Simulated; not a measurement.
**C2H7AlClN: one molecule under many settings**

Aim: run C2H7AlClN under a spread of inputs, and see what each costs and gives.

The runs use an electronic-structure code, Gaussian basis; the settings change from run to run.

### Step 1. The molecule

The geometry comes from an earlier relaxation with PBE0-D4 in a triple-zeta def2 set; it is a stationary point, not always the lowest conformer.

SMILES `C[N](C)[AlH][Cl]`, 12 atoms, charge 0, spin multiplicity 1.

Atoms are counted from 1 here; the program's logs count them from 0.

Bond lengths: C1–N2 1.443 Å, C1–H6 1.099 Å, C1–H7 1.091 Å, C1–H8 1.099 Å, N2–C3 1.444 Å, N2–Al4 1.762 Å, C3–H9 1.093 Å, C3–H10 1.099 Å, C3–H11 1.099 Å, Al4–Cl5 2.101 Å, Al4–H12 1.571 Å. Angles: N2–C1–H6 111.3°, N2–C1–H7 110.8°, N2–C1–H8 111.3°, H6–C1–H7 108.0°, H6–C1–H8 107.3°, H7–C1–H8 108.0°, C1–N2–C3 112.7°, C1–N2–Al4 125.6°, C3–N2–Al4 121.7°, N2–C3–H9 110.9°, N2–C3–H10 111.5°, N2–C3–H11 111.5°, H9–C3–H10 107.7°, H9–C3–H11 107.7°, H10–C3–H11 107.3°, N2–Al4–Cl5 118.1°, N2–Al4–H12 120.9°, Cl5–Al4–H12 121.0°.

Coordinates:

```xyz
12
charge 0, multiplicity 1
C    -0.8075    1.1040    0.2458
N     0.0547   -0.0217   -0.0223
C    -0.4473   -1.2533    0.5409
Al    1.5646    0.0357   -0.9290
Cl    2.1891    1.8883   -1.6974
H    -0.9246    1.2698    1.3257
H    -0.4007    2.0170   -0.1926
H    -1.8120    0.9464   -0.1709
H     0.2267   -2.0857    0.3209
H    -1.4363   -1.5078    0.1354
H    -0.5487   -1.1849    1.6329
H     2.4190   -1.2630   -1.1555
```

### Step 2. SPW92/ANO-RCC-VTZP

This run has the search for lower states set to light.

in.yaml reads:

```yaml
crystal:
  periodic: [false, false, false]
  atoms:
    - {symbol: C, position_ang: [-0.807548, 1.104029, 0.245812]}
    - {symbol: N, position_ang: [0.054672, -0.021701, -0.022268]}
    - {symbol: C, position_ang: [-0.447252, -1.253328, 0.540891]}
    - {symbol: Al, position_ang: [1.564577, 0.035750, -0.928977]}
    - {symbol: Cl, position_ang: [2.189094, 1.888318, -1.697449]}
    - {symbol: H, position_ang: [-0.924633, 1.269815, 1.325750]}
    - {symbol: H, position_ang: [-0.400712, 2.016998, -0.192650]}
    - {symbol: H, position_ang: [-1.812010, 0.946443, -0.170936]}
    - {symbol: H, position_ang: [0.226735, -2.085728, 0.320907]}
    - {symbol: H, position_ang: [-1.436332, -1.507829, 0.135419]}
    - {symbol: H, position_ang: [-0.548691, -1.184875, 1.632904]}
    - {symbol: H, position_ang: [2.419000, -1.262992, -1.155504]}
basis:
  gaussian: {orbitals: ANO-RCC-VTZP}
hamiltonian: {xc: {name: SPW92}}
scf: {lower_state_search: light}
```

Launch:

```sh
$ dft run in.yaml --threads 4 --pin off --events-out ev --progress --plain --max-ram 10444MiB
```

Standard output:

```text
Functional definition: SPW92
  name "SPW92"
  cite "Dirac, Proc. Camb. Phil. Soc. 26, 376 (1930) doi:10.1017/S0305004100016108"
  cite "Slater, Phys. Rev. 81, 385 (1951) doi:10.1103/PhysRev.81.385"
  cite "Perdew & Wang, Phys. Rev. B 45, 13244 (1992) doi:10.1103/PhysRevB.45.13244"
  exchange = slater_x
  correlation = pw_c
1760 factors; their error is unknown
mean field evaluation 1: about -22735.8234 eV, gradient 8.4e1 eV
mean field evaluation 2: about -22646.5800 eV, gradient 1.9e2 eV
mean field evaluation 4: about -22751.3176 eV, gradient 2.1e1 eV
mean field evaluation 8: about -22752.1318 eV, gradient 3.3e-1 eV
mean field evaluation 16: about -22752.0947 eV, gradient 1.9e-4 eV
mean field -22752.09474784 eV, -836.1240600594 hartree, gradient 1.9e-5 eV, S^2 0.000000; 0 other end points of the search recorded, 0 dependent functions left out
reference -22752.09481397 eV, -836.1240624898 hartree; 28, 28 occupied and 228, 228 virtual orbitals, 1760 factors
Total energy: -22752.09481397 eV, -836.1240624898 hartree
Relativity: scalar
```

Wall time 3 s (4 threads of Arm Neoverse V2, shared host); peak memory 0.51 GiB.

### Step 3. LC-wPBE/def2-TZVPP

Edit in.yaml of step 2 so:

```diff
@@ -16,4 +16,4 @@
 basis:
-  gaussian: {orbitals: ANO-RCC-VTZP}
-hamiltonian: {xc: {name: SPW92}}
-scf: {lower_state_search: light}
+  gaussian: {orbitals: def2-TZVPP}
+hamiltonian: {xc: {name: LC-wPBE}}
+output: {forces: true}
```

Launched as before.

Standard output:

```text
Functional definition: LC-wPBE
  name "LC-wPBE"
  cite "Vydrov & Scuseria, J. Chem. Phys. 125, 234109 (2006) doi:10.1063/1.2409292"
  cite "Heyd & Scuseria, J. Chem. Phys. 120, 7274 (2004) doi:10.1063/1.1668634"
  cite "Ernzerhof & Perdew, J. Chem. Phys. 109, 3313 (1998) doi:10.1063/1.476928"
  cite "Perdew, Burke & Ernzerhof, Phys. Rev. Lett. 77, 3865 (1996) doi:10.1103/PhysRevLett.77.3865"
  parent pbe
  parameter omega = 0.4/bohr
  exchange = pbe_x_sr(omega) + exact_x_lr(omega)
  correlation = pbe_c
1491 factors; their error is unknown
469 factors; integrals over basis functions are off by at most 3.3e-5 eV
mean field evaluation 1: about -22789.0593 eV, gradient 5.0e1 eV
mean field evaluation 2: about -22789.5531 eV, gradient 5.0e1 eV
mean field evaluation 4: about -22794.4597 eV, gradient 2.3e0 eV
mean field evaluation 8: about -22794.4805 eV, gradient 1.0e-1 eV
mean field evaluation 16: about -22794.4475 eV, gradient 6.1e-4 eV
mean field -22794.44748844 eV, -837.6804945688 hartree, gradient 1.6e-5 eV, S^2 0.000000; 0 other end points of the search recorded, 0 dependent functions left out
the calculation of the forces begins
reference -22794.44748845 eV, -837.6804945691 hartree; 28, 28 occupied and 247, 247 virtual orbitals, 1491 factors
Total energy: -22794.44748845 eV, -837.6804945691 hartree
Atom 0 at    -0.807548     1.104029     0.245812 Å, force    -0.097954     0.067905     0.043233 eV/Å
Atom 1 at     0.054672    -0.021701    -0.022268 Å, force     0.136366     0.000261    -0.080533 eV/Å
Atom 2 at    -0.447252    -1.253328     0.540891 Å, force    -0.066600    -0.083022     0.057393 eV/Å
Atom 3 at     1.564577     0.035750    -0.928977 Å, force    -0.052853     0.049700     0.020764 eV/Å
Atom 4 at     2.189094     1.888318    -1.697449 Å, force    -0.026398    -0.126770     0.042691 eV/Å
Atom 5 at    -0.924633     1.269815     1.325750 Å, force     0.021687    -0.015301    -0.093723 eV/Å
Atom 6 at    -0.400712     2.016998    -0.192650 Å, force    -0.033228    -0.051431     0.030919 eV/Å
Atom 7 at    -1.812010     0.946443    -0.170936 Å, force     0.093030     0.010971     0.026630 eV/Å
Atom 8 at     0.226735    -2.085728     0.320907 Å, force    -0.046710     0.047180     0.017506 eV/Å
Atom 9 at    -1.436332    -1.507829     0.135419 Å, force     0.091001     0.025780     0.026497 eV/Å
Atom 10 at    -0.548691    -1.184875     1.632904 Å, force     0.017994    -0.000710    -0.096667 eV/Å
Atom 11 at     2.419000    -1.262992    -1.155504 Å, force    -0.036335     0.075438     0.005291 eV/Å
Dipole moment:    -0.278066    -0.241729     0.216723 e Å
```

Wall time 3.2 s (4 threads of Arm Neoverse V2, shared host); peak memory 0.57 GiB.

Largest force 0.158 eV/Å, dipole 2.05 D.

### Step 4. revPBE0/aug-cc-pVDZ

Set apart from the defaults: multiplicity 3, atoms shaken by 0.08 Å, D3(BJ) dispersion.

in.yaml reads:

```yaml
crystal:
  periodic: [false, false, false]
  atoms:
    - {symbol: C, position_ang: [-0.738519, 1.277746, 0.051006]}
    - {symbol: N, position_ang: [0.287637, -0.065052, 0.047534]}
    - {symbol: C, position_ang: [-0.385149, -1.311271, 0.466952]}
    - {symbol: Al, position_ang: [1.651616, 0.017794, -0.863149]}
    - {symbol: Cl, position_ang: [2.231141, 1.906754, -1.733140]}
    - {symbol: H, position_ang: [-1.095965, 1.197276, 1.400528]}
    - {symbol: H, position_ang: [-0.343654, 2.037560, -0.089599]}
    - {symbol: H, position_ang: [-1.736579, 1.000441, -0.187597]}
    - {symbol: H, position_ang: [0.225026, -2.032158, 0.305025]}
    - {symbol: H, position_ang: [-1.308236, -1.548797, 0.131006]}
    - {symbol: H, position_ang: [-0.470224, -1.190086, 1.584615]}
    - {symbol: H, position_ang: [2.336679, -1.381648, -1.154620]}
basis:
  gaussian: {orbitals: aug-cc-pVDZ}
magnetization: {spin_polarized: true, initial_magnetization: 2}
hamiltonian: {xc: {name: revPBE0}, dispersion: d3bj}
output: {forces: true}
```

The command is unchanged.

Standard output:

```text
Functional definition: revPBE0
  name "revPBE0"
  cite "Zhang & Yang, Phys. Rev. Lett. 80, 890 (1998) doi:10.1103/PhysRevLett.80.890"
  cite "Adamo & Barone, J. Chem. Phys. 110, 6158 (1999) doi:10.1063/1.478522"
  cite "Perdew, Burke & Ernzerhof, Phys. Rev. Lett. 77, 3865 (1996) doi:10.1103/PhysRevLett.77.3865"
  parameter a = 0.25
  parameter kappa = 1.245
  parameter beta = 0.06672455060314922
  exchange = (1 - a)*pbe_x(kappa = kappa, mu = beta*pi^2/3) + a*exact_x
  correlation = pbe_c(beta = beta)
1830 factors; integrals over basis functions are off by at most 7.4e-4 eV
mean field evaluation 1: about -22759.6942 eV, gradient 6.3e1 eV
mean field evaluation 2: about -22525.6517 eV, gradient 1.6e2 eV
mean field evaluation 4: about -22778.3537 eV, gradient 3.9e1 eV
mean field evaluation 8: about -22786.6656 eV, gradient 9.7e-1 eV
mean field evaluation 16: about -22786.7077 eV, gradient 5.2e-2 eV
mean field evaluation 32: about -22786.7083 eV, gradient 6.8e-5 eV
mean field evaluation 64: about -22786.4643 eV, gradient 1.4e0 eV
mean field -22786.70830389 eV, -837.3960847824 hartree, gradient 7.5e-6 eV, S^2 2.008903; 8 other end points of the search recorded, 0 dependent functions left out
the calculation of the forces begins
reference -22786.70841299 eV, -837.3960887918 hartree; 29, 27 occupied and 157, 159 virtual orbitals, 1830 factors
Total energy: -22787.28112451 eV, -837.4171355520 hartree
Atom 0 at    -0.738519     1.277746     0.051006 Å, force    -6.125607   -16.834627     8.205958 eV/Å
Atom 1 at     0.287637    -0.065052     0.047534 Å, force   -10.901422     1.884267     3.800022 eV/Å
Atom 2 at    -0.385149    -1.311271     0.466952 Å, force     0.169017     6.494492     3.641383 eV/Å
Atom 3 at     1.651616     0.017794    -0.863149 Å, force     8.652561     0.109411    -3.457953 eV/Å
Atom 4 at     2.231141     1.906754    -1.733140 Å, force    -0.423054     0.101357    -0.237158 eV/Å
Atom 5 at    -1.095965     1.197276     1.400528 Å, force     1.525641     0.532748    -3.325485 eV/Å
Atom 6 at    -0.343654     2.037560    -0.089599 Å, force     7.172900    13.508152    -3.090514 eV/Å
Atom 7 at    -1.736579     1.000441    -0.187597 Å, force    -0.702690    -0.103210    -1.472183 eV/Å
Atom 8 at     0.225026    -2.032158     0.305025 Å, force     4.500791    -5.356569    -1.215006 eV/Å
Atom 9 at    -1.308236    -1.548797     0.131006 Å, force    -3.472249    -0.061153    -1.692936 eV/Å
Atom 10 at    -0.470224    -1.190086     1.584615 Å, force    -0.000828    -0.163611    -0.576667 eV/Å
Atom 11 at     2.336679    -1.381648    -1.154620 Å, force    -0.395060    -0.111256    -0.579462 eV/Å
Dipole moment:    -1.536815    -0.276244     0.541267 e Å
```

It took 15 s on 4 threads of Arm Neoverse V2, shared host; peak memory 0.83 GiB.

Largest force 19.704 eV/Å, dipole 7.94 D, ⟨S²⟩ 2.009.

### Step 5. PBEsol/pcseg-2

This run has atoms shaken by 0.08 Å, density fitting with cc-pVTZ-jkfit, a grid of angular degree 11, a point charge of 0.50 e beside it, relativity set to scalar.

in.yaml reads:

```yaml
crystal:
  periodic: [false, false, false]
  atoms:
    - {symbol: C, position_ang: [-0.651921, 1.135582, 0.295473]}
    - {symbol: N, position_ang: [0.041474, -0.024000, -0.093731]}
    - {symbol: C, position_ang: [-0.439005, -1.292538, 0.508820]}
    - {symbol: Al, position_ang: [1.633059, -0.042510, -0.877534]}
    - {symbol: Cl, position_ang: [2.262125, 1.899249, -1.805913]}
    - {symbol: H, position_ang: [-0.982361, 1.209880, 1.213863]}
    - {symbol: H, position_ang: [-0.297511, 2.124044, -0.258288]}
    - {symbol: H, position_ang: [-1.808220, 0.924411, -0.142628]}
    - {symbol: H, position_ang: [0.227841, -2.014767, 0.238247]}
    - {symbol: H, position_ang: [-1.574893, -1.596766, -0.048365]}
    - {symbol: H, position_ang: [-0.556871, -1.224024, 1.648971]}
    - {symbol: H, position_ang: [2.271946, -1.212914, -1.159359]}
basis:
  gaussian: {orbitals: pcseg-2, fitting: {mean_field: cc-pVTZ-jkfit}, final_grid: {core_spheres: 5, valence_spheres: 4, degree: 11}, point_charges: [{charge: 0.50, position_ang: [7.193, 0.081, -0.067]}]}
hamiltonian: {xc: {name: PBEsol}, pseudopotentials: {relativity: scalar}}
```

Same command.

Standard output:

```text
Functional definition: PBEsol
  name "PBEsol"
  cite "Perdew et al., Phys. Rev. Lett. 100, 136406 (2008) doi:10.1103/PhysRevLett.100.136406"
  cite "Perdew, Burke & Ernzerhof, Phys. Rev. Lett. 77, 3865 (1996) doi:10.1103/PhysRevLett.77.3865"
  parent pbesol
  exchange = pbesol_x
  correlation = pbesol_c
689 factors; integrals over basis functions are off by at most 9.4e-1 eV
mean field evaluation 1: about -22769.3592 eV, gradient 8.4e1 eV
mean field evaluation 2: about -22676.1589 eV, gradient 1.9e2 eV
mean field evaluation 4: about -22785.2431 eV, gradient 2.3e1 eV
mean field evaluation 8: about -22786.3233 eV, gradient 1.8e-1 eV
mean field evaluation 16: about -22786.3690 eV, gradient 3.4e-3 eV
mean field -22786.36899685 eV, -837.3836154786 hartree, gradient 5.2e-5 eV, S^2 0.000000; 0 other end points of the search recorded, 0 dependent functions left out
reference -22786.36906841 eV, -837.3836181083 hartree; 28, 28 occupied and 228, 228 virtual orbitals, 689 factors
Total energy: -22786.36906841 eV, -837.3836181083 hartree
Relativity: scalar
```

It took 1 s on 4 threads of Arm Neoverse V2, shared host; peak memory 0.34 GiB.

(Part 1 of 2 ends here.)
